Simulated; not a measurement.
This script for cell relaxations under several functionals of KAuF₃, space group Pm-3m with the DFT code, driven from Python holds a mistake.

Script `kauf3_lattice.py`:
```python
# -*- coding: utf-8 -*-
"""Relaxed cell of KAuF3 under several functionals."""

import dft as az
import numpy as np

def edges_and_angles(cell):
    cell = np.asarray(cell)
    a, b, c = np.linalg.norm(cell, axis=1)
    cosines = cell[1] @ cell[2] / (b * c), cell[0] @ cell[2] / (a * c), cell[0] @ cell[1] / (a * b)
    return (a, b, c, *np.degrees(np.arccos(cosines)))

xtal = (
    az.Lattice.from_parameters(4.4844, 4.4844, 4.4844, alpha=90.0, beta=90.0, gamma=90.0)
    .atom("K", [0.5, 0.5, 0.5])
    .atom("Au", [0.0, 0.0, 0.0])
    .atom("F", [0.5, 0.0, 0.0])
    .atom("F", [0.0, 0.0, 0.5])
    .atom("F", [0.0, 0.5, 0.0])
)

setup = (
    xtal.calculation()
    .occupations("Fermi-Dirac", width=0.1)
    .basis(450)
    .kpoints(6, 6, 6)
    .relax(cell=True, max_steps=2, force_tolerance=0.001)
)

levels = [("pbesol", "d3bj"), ("lda", "none"), ("blyp", "d3bj")]
print("level            a       b       c    alpha   beta  gamma  V/atom  steps")
for name, dispersion in levels:
    seen = []
    run = setup.functional(name, dispersion=dispersion).session().plan()
    done = run.execute(on_event=lambda e: seen.append(e) if e["event"] == "relax_step" else None)
    cell = done.lattice.cell_ang
    label = name if dispersion == "none" else f"{name}+{dispersion}"
    print("{:13s} {:7.4f} {:7.4f} {:7.4f} {:6.2f} {:6.2f} {:6.2f}".format(label, *edges_and_angles(cell)), f"{abs(np.linalg.det(cell)) / len(done.lattice.sites):7.3f} {len(seen):5d}")
```

`python kauf3_lattice.py` gives:
```text
level            a       b       c    alpha   beta  gamma  V/atom  steps
Traceback (most recent call last):
  File "kauf3_lattice.py", line 35, in <module>
    done = run.execute(on_event=lambda e: seen.append(e) if e["event"] == "relax_step" else None)
dft.NonConvergedError: variable-cell relaxation did not converge after 2 steps: max|allowed force component| = 5.09e-29 eV/Å (threshold 1.0e-3), largest principal stress residual = 9.76e-2 GPa on the free part of the cell (threshold 5.0e-2). Raise `relax.max_steps` over both its present limit and 2, loosen the thresholds, or start from a cell closer to the target (`relax.cell.p_target` or `relax.cell.sigma_target`). Where this run's directory can be resumed (`checkpoint.write`), a resume goes on for up to `relax.max_steps` more
The last result that the run could keep is in <dir> where next_state_free_energy_ev on a file's second line is a number, the run has left its state, where lower_state_in_no_save there is true it has gone on to a lower one that no save has, where lower_state_not_kept there is true it has shown a lower one that it does not keep, where withdrawn there is true it has taken that telling back, where relaxation_convergence_pending there is true the relaxation had not been seen to end on it, where checkpoint_pending there is true a resume need not go on from it, and where ended_on there is non_converged, with further_exchange_loops ahead (goes_on_to, as later_telling there has it, where it stands), the run gives no result, that one neither; one whose goes_on_to is unconverged_end is of a structure not shown to be relaxed.
```

Find the fault and give the corrected script.

The fault: too few steps. The correction:

```diff
--- before
+++ after
@@ -26,3 +26,3 @@
     .kpoints(6, 6, 6)
-    .relax(cell=True, max_steps=2, force_tolerance=0.001)
+    .relax(cell=True, max_steps=30)
 )
```

The mended script runs so:

```console
$ python kauf3_lattice.py
level            a       b       c    alpha   beta  gamma  V/atom  steps
pbesol+d3bj    4.3726  4.3726  4.3726  90.00  90.00  90.00  16.721     6
lda            4.3279  4.3279  4.3279  90.00  90.00  90.00  16.213     7
blyp+d3bj      4.4622  4.4622  4.4622  90.00  90.00  90.00  17.769     3
```

Notes:
- The cell holds an odd number of electrons and is run without spin, so a magnetic state may lie lower.
- Forces vanish by symmetry, so the ions can't move, and the end may be a saddle.
- BLYP and dispersion corrections can be off by several per cent in the lattices of metals, and by several GPa in the pressure at a fixed cell.
- For a metal this k-point mesh is coarse: on a finer one energies can move by several to tens of meV an atom and pressures by half a GPa or more, differences at one mesh by less.
- Spin-orbit coupling, which matters for elements this heavy, is left out.
- The structure comes from a database of computed cells and needn't be a stable or known phase.
- Wall time of the script: 48 s on 1 thread of Arm Neoverse V1 (shared host), peak memory 0.48 GiB.
